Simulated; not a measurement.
**HfC: elastic constants**

The task, for HfC: get the elastic tensor.

Program: an electronic-structure code. Level of theory: DFT PBE, scalar-relativistic, plane waves, PAW. These are calculated values, not measurements.

## (1) The structure to begin with

Symmetry: Fm-3m, No. 225, cubic system. Conventional cell: a = 4.654 Å, b = 4.654 Å, c = 4.654 Å, α = 90.00°, β = 90.00°, γ = 90.00°. Hf (site symmetry m-3m) has 6 C at 2.33 Å as nearest neighbours. C (site symmetry m-3m) is surrounded by 6 Hf at 2.33 Å.

As a file:

```xyz
2
Lattice="0.0000 2.3271 2.3271 2.3271 0.0000 2.3271 2.3271 2.3271 0.0000" Properties=species:S:1:pos:R:3 pbc="T T T"
Hf    2.3271    2.3271    2.3271
C     0.0000    0.0000    0.0000
```

This cell was relaxed beforehand with the same method: volume 12.60 Å³/atom, gap on the mesh none (metal).

## (2) Elastic constants, atoms relaxed

input.yaml

```yaml
crystal:
  lattice:
    - [0.0, 2.327098279, 2.327098279]
    - [2.327098279, 0.0, 2.327098279]
    - [2.327098279, 2.327098279, 0.0]
  atoms:
    - { symbol: Hf, position: [0.5, 0.5, 0.5] }
    - { symbol: C, position: [0.0, 0.0, 0.0] }
basis:
  ecutwfc: 240.0
kpoints:
  mp_grid: { grid: [16, 16, 16] }
hamiltonian:
  xc: pbe
scf:
  occupations: { method: fermi_dirac, width: 0.15 }
output:
  forces: true
  stress: true
  eigenvalues: true
elastic:
  mode: relaxed_ion
  amplitude: 0.005
```

Run with:

```sh
$ dft run input.yaml --threads 1 --pin off --max-ram 2560MiB --backend cpu --events-out ev --progress --plain --runs-dir out
```

What it wrote:

```text
Warning: basis.ecutwfc = 240 eV is below the records' recommended 420 eV, and the density's cutoff is lower with it unless basis.ecutrho_ratio is high enough to keep the records' density cutoff: compare with a run at a higher cutoff
Warning: RAYON_NUM_THREADS=1 ignored (pool sized by the plan → 1); use --threads N
band count auto-derived: 20 (N_el = 30.0; filled up to band 15; 19 by the electrons, moments and atoms)
Engine: dft, x86_64-unknown-linux-gnu
Pseudopotentials: kind: paw
Pseudopotential: Hf, paw, valence charge 26, recommended cutoff 420 eV (normal), Hf.paw
Pseudopotential: C, paw, valence charge 4, recommended cutoff 420 eV (normal), C.paw
Functional definition: PBE
  parameter kappa = 0.804
  parameter beta = 0.06672455060314922
  exchange = pbe_x(kappa = kappa, mu = beta*pi^2/3)
  correlation = pbe_c(beta = beta)
Crystal: 2 atoms, lattice volume = 25.204 Å³
Basis set: ecut = 240 eV, 181 PW (Γ), exchange–correlation on 36×36×36 points (8 copies of the dense FFT grid, shifted against one another)
Bands: 20, of which v1, the nominal top of the filled ones, is band 15 counted from 1 (14 counted from 0)
Symmetry: 48 space group operations
Space group: Fm-3m (ITA 225), of the structure as read, at distance tolerance 2.9e-5 Å
k-points: 145 of 4096
Non-local potential: Hf, projectors of the file, l = 0: 3, l = 1: 2, l = 2: 2, l = 3: 3
Non-local potential: C, projectors of the file, l = 0: 2, l = 1: 2, l = 2: 1
PAW form: soft (Blöchl's): semilocal exchange-correlation on the pseudo side does not see the compensation charge
PAW one-centre angular grid: Hf, 590 points (default); XC on 64 Gauss nodes
PAW one-centre angular grid: C, 110 points (default); XC on 64 Gauss nodes
Initial density: superposition of atomic densities (neutral atoms: chi_scale 0, normalization atom), corrected by the library's trained network
Initial wavefunctions: pseudopotential atomic-orbital guess
Functional: x = pbe(κ = 0.804, μ = 0.2195149727645171), c = pbe(β = 0.06672455060314922)
SCF iter   1: F=—  HF=-15972.565345 eV  |F-HF|=—  |Δ(HF+E_count)|=         —  Δρ=2.49e-2  dr2=7.11e-2  ethr=1.77e-3  ⟨swp⟩=4.2  Hψ=10803  notcnv=0
preconditioner: auto → Kerker (q_TF=auto, 2.809 Å⁻¹)  [metal: Δε(μ)=0.019 eV  Ē_g=18.982 eV  σ=0.150 eV  W_gap=0.03  n_scr=14 (ndim 8)  ℏωp=39.1 eV  f_vac=0.000  D(μ)=0.31/eV (n_scr^D=0)]
SCF iter   2: F=—  HF=-15972.198971 eV  |F-HF|=—  |Δ(HF+E_count)|=   3.66e-1  Δρ=1.18e-2  dr2=2.52e-2  ethr=2.37e-4  ⟨swp⟩=2.0  Hψ=6951  notcnv=0  defer=8
SCF iter   3: F=—  HF=-15972.168739 eV  |F-HF|=—  |Δ(HF+E_count)|=   3.02e-2  Δρ=6.87e-3  dr2=8.73e-3  ethr=8.40e-5  ⟨swp⟩=2.0  Hψ=5090  notcnv=0  defer=8
SCF iter   4: F=—  HF=-15972.164484 eV  |F-HF|=—  |Δ(HF+E_count)|=   4.25e-3  Δρ=1.45e-3  dr2=6.00e-4  ethr=2.91e-5  ⟨swp⟩=2.3  Hψ=4568  notcnv=0  defer=8
SCF iter   5: F=—  HF=-15972.164300 eV  |F-HF|=—  |Δ(HF+E_count)|=   1.84e-4  Δρ=4.66e-4  dr2=3.98e-5  ethr=2.00e-6  ⟨swp⟩=2.0  Hψ=5055  notcnv=0  defer=8
SCF iter   6: F=—  HF=-15972.164293 eV  |F-HF|=—  |Δ(HF+E_count)|=   7.25e-6  Δρ=8.33e-5  dr2=1.58e-6  ethr=1.33e-7  ⟨swp⟩=2.0  Hψ=5068  notcnv=0  defer=8
SCF iter   7: F=—  HF=-15972.164282 eV  |F-HF|=—  |Δ(HF+E_count)|=   1.10e-5  Δρ=2.21e-5  dr2=9.83e-8  ethr=5.25e-9  ⟨swp⟩=2.0  Hψ=3520  notcnv=0  defer=8
SCF iter   8: F=—  HF=-15972.164282 eV  |F-HF|=—  |Δ(HF+E_count)|=   9.96e-9  Δρ=4.09e-6  dr2=4.73e-9  ethr=3.28e-10  ⟨swp⟩=2.0  Hψ=4860  notcnv=0  defer=8
SCF iter   9: F=—  HF=-15972.164282 eV  |F-HF|=—  |Δ(HF+E_count)|=  5.46e-11  Δρ=6.08e-7  dr2=6.07e-11  ethr=1.58e-11  ⟨swp⟩=2.0  Hψ=3456  notcnv=0  defer=8
SCF iter  10: F=—  HF=-15972.164282 eV  |F-HF|=—  |Δ(HF+E_count)|=  2.18e-11  Δρ=1.03e-7  dr2=1.62e-12  ethr=2.02e-13 (applied; sched 1.00e-12)  ⟨swp⟩=2.0  Hψ=4859  notcnv=0  defer=8
[... 1 line left out ...]
SCF 1 converged in 11 iterations: F = -15972.164282 eV  dr2 = 6.29e-14
Crystal: 2 atoms, lattice volume = 24.952 Å³
Symmetry: 16 space group operations
k-points: 349 of 4096
Initial density: handed on by an earlier stage of this run
Initial wavefunctions: those handed on with the density
[... 2 lines left out ...]
preconditioner: auto → Kerker (q_TF=auto, 2.813 Å⁻¹)  [metal: Δε(μ)=0.021 eV  Ē_g=20.380 eV  σ=0.150 eV  W_gap=0.04  n_scr=14 (ndim 8)  ℏωp=39.3 eV  f_vac=0.000  D(μ)=0.29/eV (n_scr^D=0)]
[... 9 lines left out ...]
SCF 2 converged in 10 iterations: F = -15972.159712 eV  dr2 = 7.32e-15
Crystal: 2 atoms, lattice volume = 25.456 Å³
Basis set: ecut = 240 eV, 197 PW (Γ), exchange–correlation on 36×36×36 points (8 copies of the dense FFT grid, shifted against one another)
[... 2 lines left out ...]
preconditioner: auto → Kerker (q_TF=auto, 2.804 Å⁻¹)  [metal: Δε(μ)=0.026 eV  Ē_g=20.310 eV  σ=0.150 eV  W_gap=0.04  n_scr=14 (ndim 8)  ℏωp=38.9 eV  f_vac=0.000  D(μ)=0.30/eV (n_scr^D=0)]
[... 7 lines left out ...]
SCF 3 converged in 8 iterations: F = -15972.158925 eV  dr2 = 9.84e-15
Crystal: 2 atoms, lattice volume = 25.330 Å³
[... 1 line left out ...]
preconditioner: auto → Kerker (q_TF=auto, 2.806 Å⁻¹)  [metal: Δε(μ)=0.014 eV  Ē_g=20.330 eV  σ=0.150 eV  W_gap=0.02  n_scr=14 (ndim 8)  ℏωp=39.0 eV  f_vac=0.000  D(μ)=0.30/eV (n_scr^D=0)]
[... 6 lines left out ...]
SCF 4 converged in 7 iterations: F = -15972.164114 eV  dr2 = 2.62e-14
Crystal: 2 atoms, lattice volume = 25.078 Å³
[... 1 line left out ...]
preconditioner: auto → Kerker (q_TF=auto, 2.811 Å⁻¹)  [metal: Δε(μ)=0.017 eV  Ē_g=20.367 eV  σ=0.150 eV  W_gap=0.03  n_scr=14 (ndim 8)  ℏωp=39.2 eV  f_vac=0.000  D(μ)=0.30/eV (n_scr^D=0)]
[... 5 lines left out ...]
SCF 5 converged in 6 iterations: F = -15972.163692 eV  dr2 = 5.65e-14
Symmetry: 8 space group operations
k-points: 621 of 4096
[... 2 lines left out ...]
preconditioner: auto → Kerker (q_TF=auto, 2.809 Å⁻¹)  [metal: Δε(μ)=0.008 eV  Ē_g=20.348 eV  σ=0.150 eV  W_gap=0.01  n_scr=14 (ndim 8)  ℏωp=39.1 eV  f_vac=0.000  D(μ)=0.30/eV (n_scr^D=0)]
[... 7 lines left out ...]
SCF 6 converged in 8 iterations: F = -15972.165261 eV  dr2 = 3.01e-14
[... 2 lines left out ...]
preconditioner: auto → Kerker (q_TF=auto, 2.809 Å⁻¹)  [metal: Δε(μ)=0.008 eV  Ē_g=20.350 eV  σ=0.150 eV  W_gap=0.01  n_scr=14 (ndim 8)  ℏωp=39.1 eV  f_vac=0.000  D(μ)=0.30/eV (n_scr^D=0)]
[... 7 lines left out ...]
SCF 7 converged in 8 iterations: F = -15972.165261 eV  dr2 = 7.11e-15
[... 1 line left out ...]
preconditioner: auto → Kerker (q_TF=auto, 2.809 Å⁻¹)  [metal: Δε(μ)=0.006 eV  Ē_g=20.348 eV  σ=0.150 eV  W_gap=0.01  n_scr=14 (ndim 8)  ℏωp=39.1 eV  f_vac=0.000  D(μ)=0.30/eV (n_scr^D=0)]
[... 1 line left out ...]
SCF iter   3: F=—  HF=-15972.164506 eV  |F-HF|=—  |Δ(HF+E_count)|=   2.60e-9  Δρ=1.16e-6  dr2=1.69e-10  ethr=1.00e-12  ⟨swp⟩=2.0  Hψ=21750  notcnv=0  defer=3
SCF iter   4: F=—  HF=-15972.164506 eV  |F-HF|=—  |Δ(HF+E_count)|=  4.73e-11  Δρ=2.56e-7  dr2=1.52e-11  ethr=5.62e-13 (applied; sched 1.00e-12)  ⟨swp⟩=2.6  Hψ=20810  notcnv=0  defer=5
SCF iter   5: F=—  HF=-15972.164506 eV  |F-HF|=—  |Δ(HF+E_count)|=  3.64e-12  Δρ=6.01e-8  dr2=7.08e-13  ethr=5.08e-14 (applied; sched 1.00e-12)  ⟨swp⟩=2.0  Hψ=21491  notcnv=0  defer=28
SCF iter   6: F=-15972.164506 eV  HF=-15972.164506 eV  |F-HF|=7.28e-12  |Δ(HF+E_count)|=    0.00e0  Δρ=1.04e-8  dr2=1.91e-14  ethr=1.00e-12  ⟨swp⟩=4.0  Hψ=35726  notcnv=0
SCF 8 converged in 6 iterations: F = -15972.164506 eV  dr2 = 1.91e-14
SCF iter   1: F=—  HF=-15972.164506 eV  |F-HF|=—  |Δ(HF+E_count)|=         —  Δρ=1.08e-5  dr2=7.31e-9  ethr=1.00e-12  ⟨swp⟩=11.2  Hψ=99591  notcnv=0  defer=1
SCF iter   2: F=—  HF=-15972.164506 eV  |F-HF|=—  |Δ(HF+E_count)|=   4.32e-9  Δρ=5.91e-6  dr2=1.96e-9  ethr=1.00e-12  ⟨swp⟩=2.0  Hψ=26788  notcnv=0  defer=1
SCF iter   3: F=—  HF=-15972.164506 eV  |F-HF|=—  |Δ(HF+E_count)|=   2.61e-9  Δρ=1.16e-6  dr2=1.69e-10  ethr=1.00e-12  ⟨swp⟩=2.0  Hψ=21750  notcnv=0  defer=1
SCF iter   4: F=—  HF=-15972.164506 eV  |F-HF|=—  |Δ(HF+E_count)|=  4.37e-11  Δρ=2.56e-7  dr2=1.52e-11  ethr=5.62e-13 (applied; sched 1.00e-12)  ⟨swp⟩=2.6  Hψ=20796  notcnv=0  defer=3
SCF iter   5: F=—  HF=-15972.164506 eV  |F-HF|=—  |Δ(HF+E_count)|=    0.00e0  Δρ=6.01e-8  dr2=7.08e-13  ethr=5.08e-14 (applied; sched 1.00e-12)  ⟨swp⟩=2.0  Hψ=21491  notcnv=0  defer=27
SCF iter   6: F=-15972.164506 eV  HF=-15972.164506 eV  |F-HF|=3.64e-12  |Δ(HF+E_count)|=    0.00e0  Δρ=1.05e-8  dr2=1.91e-14  ethr=1.00e-12  ⟨swp⟩=4.0  Hψ=35724  notcnv=0
SCF 9 converged in 6 iterations: F = -15972.164506 eV  dr2 = 1.91e-14
SCF converged after 11 iterations
Free energy (F): -15972.164282 eV
Harris-Foulkes:  -15972.164282 eV  (|F-HF|=3.64e-12)
Internal energy: -15972.141942 eV  (E = F + TS)
E sigma→0 (E₀):  -15972.153112 eV
Entropy (-TS):   -0.022340 eV (-11.170 meV/atom)
Fermi energy:    20.041484 eV
--- Per-component energies (eV) ---
  E_band       = 66.671200
  E_kinetic    = 516.483693
  E_local      = -5000.655350  (includes V_loc(G=0)·N_el)
  E_nonlocal   = -1177.823706
  E_hartree    = 2367.245077
  E_xc         = -350.132774
  E_vxc        = -328.464035  (∫ρ·V_xc dr)
  E_paw        = -7068.564442  (= ΣΔE_a)
  E_vpaw       = 1322.640301  (= ΣTr[D̂ρ^β])
  E_aug_tail   = 0.000134  (compensation charges beyond the density's cutoff)
  E_ewald      = -5258.694574
  E_smearing   = -0.022340  (= −TS)
  E_closure    = -0.000000  (closes the sum)
  Σ components = -15972.164282   (vs F -15972.164282, Δ=0.00e0)
--- Forces (eV/Å), atoms counted from 1 ---
  atom   1  Hf     0.00000000    -0.00000000    -0.00000000
  atom   2  C     -0.00000000    -0.00000000     0.00000000
  max |Σ_I F_I| component: 8.16e-29 eV/Å
--- Stress (GPa, compression-positive) ---
        0.008748      -0.000000       0.000000
        0.000000       0.008748       0.000000
       -0.000000      -0.000000       0.008748
  P = ⅓ Tr σ = 0.0087 GPa (0.087 kbar)
--- Band table (eV; the first three rows and the last of 145) ---
  k-point 0: bands = ["-41.8389", "-9.9541", "-9.9541", "-9.9541", "6.3422", "6.3497", "6.3497", "6.3497", "6.4205", "6.4205", "6.4205", "7.5931", "21.2742", "21.2742", "21.2742", "21.3994", "21.3994", "21.3994", "23.3717", "23.3717"]
  k-point 1: bands = ["-41.8398", "-10.0075", "-9.9639", "-9.9639", "6.3178", "6.3178", "6.3194", "6.3430", "6.3498", "6.3498", "6.4102", "7.6914", "20.3539", "20.6540", "20.6540", "21.6478", "21.6478", "21.9988", "23.8913", "23.8913"]
  k-point 2: bands = ["-41.8388", "-10.0998", "-9.9885", "-9.9885", "6.2626", "6.2827", "6.2827", "6.3134", "6.3217", "6.3217", "6.3524", "7.9749", "19.2323", "19.7880", "19.7880", "21.9458", "21.9458", "22.3533", "24.9633", "24.9633"]
  k-point 144: bands = ["-41.7955", "-10.3884", "-10.3884", "-10.2191", "6.2891", "6.2891", "6.2966", "6.3026", "6.3055", "6.3212", "6.3212", "10.2063", "17.0810", "17.2757", "17.2757", "23.7114", "23.7114", "26.6619", "27.0069", "28.1516"]
--- Elastic constants: 2 strain directions × 4 members + reference (group order 48) ---
  dense FFT box of the reference and of every strained cell: 18×18×18
  strains applied: 11, 23; error gains: componentwise 1.00 (the most a stress slope's error grows in a printed constant), spectral 1.73 (1 for all six strains in a standard setting)
  C = ∂σ_k/∂η_j (tension-positive GPa; Voigt order 11 22 33 23 13 12):
       471.346    115.461    115.461      0.000     -0.000     -0.000
       115.461    471.346    115.461     -0.000     -0.000      0.000
       115.461    115.461    471.346     -0.000      0.000     -0.000
        -0.000      0.000      0.000    186.673      0.000     -0.000
         0.000     -0.000     -0.000     -0.000    186.673     -0.000
         0.000     -0.000     -0.000      0.000     -0.000    186.673
  reference stress σ⁰ (GPa):     -0.009     -0.009     -0.009      0.000      0.000     -0.000
  C* (energy form; C + prestress term) asymmetry max|C*_kj − C*_jk| = 1.421e-14 GPa — a small one proves nothing (zero by symmetry where the batch's group is 432, −43m or m−3m); a large one is finite-difference/SCF noise where every solve meets its electron count
  moduli (Voigt/Reuss/Hill, GPa): K = 234.09/234.09/234.09   G = 183.18/183.08/183.13   E = 435.76   ν = 0.190
  mechanically stable: yes (min eigenvalue of sym C = 186.67 GPa)
  strain η (Voigt 11):  stress-route row diagonal C_11 = 471.35 GPa, energy-path curvature d²(F+E_count+ΔE)/dδ²/Ω₀ = 533.14 GPa
    cells at ±δ against ±2δ: C11 473.87 and 481.44 GPa, apart by 1.61 % of the column's largest entry
         δ    σ_11 (GPa)             F (eV)   n_scf  n_hpsi   n_pw
    -1.000e-2      -5.0014      -15972.1597124      10  139377    222   relax 0 steps, max|allowed force component| 9.78e-29 eV/Å
    -5.000e-3      -2.3846      -15972.1636920       6  130806    222   relax 0 steps, max|allowed force component| 3.06e-30 eV/Å
     5.000e-3       2.3541      -15972.1641136       7  154139    222   relax 0 steps, max|allowed force component| 6.11e-30 eV/Å
     1.000e-2       4.6274      -15972.1589249       8  135196    222   relax 0 steps, max|allowed force component| 6.41e-30 eV/Å
  strain η (Voigt 23):  stress-route row diagonal C_44 = 186.67 GPa, energy-path curvature d²(F+E_count+ΔE)/dδ²/Ω₀ = 242.60 GPa
    cells at ±δ against ±2δ: C44 185.95 and 183.78 GPa, apart by 1.16 % of the column's largest entry
         δ    σ_23 (GPa)             F (eV)   n_scf  n_hpsi   n_pw
    -1.000e-2      -1.8378      -15972.1652612       8  206577    222   relax 0 steps, max|allowed force component| 9.62e-29 eV/Å
    -5.000e-3      -0.9297      -15972.1645062       6  233626    222   relax 0 steps, max|allowed force component| 1.16e-28 eV/Å
     5.000e-3       0.9297      -15972.1645062       6  230897    222   relax 0 steps, max|allowed force component| 1.72e-28 eV/Å
     1.000e-2       1.8378      -15972.1652612       8  222540    222   relax 0 steps, max|allowed force component| 3.54e-28 eV/Å
```

Wall time 37 s (1 thread of Intel Xeon 6975P-C (Granite Rapids), shared host); peak memory 0.51 GiB.

Derived from the tensor and the density, 12.551 g/cm³, with v_l = √((B+4G/3)/ρ), v_t = √(G/ρ), v_m = [(2/v_t³+1/v_l³)/3]^(−1/3) and Θ = (ħ/k_B)·v_m·(6π²n/V)^(1/3):

| quantity | value |
| --- | --- |
| bulk modulus B | 234.1 GPa |
| shear modulus G | 183.1 GPa |
| B/G | 1.28 |
| universal anisotropy index | 0.00 |
| sound speeds v_l, v_t | 6173, 3820 m/s |
| Debye temperature Θ | 539 K |

## (3) Outcome

| quantity | value |
| --- | --- |
| C11, C12, C44 (relaxed-ion) | 471, 115, 187 GPa |
| B, G, E (Hill) (relaxed-ion) | 234, 183, 436 GPa |
| Poisson ratio (relaxed-ion) | 0.19 |
| Debye temperature | 539 K |

In words: It is stable against strain: the least eigenvalue of C is 187 GPa. By Pugh's rule of thumb B/G = 1.28 (under 1.75) points to a brittle solid; the elastic response is close to isotropic. The runs treat Hf without spin-orbit coupling. In some runs cutoff or mesh lie under the advised values, so their numbers carry a basis error. For a metal these values are sensitive to the k mesh.
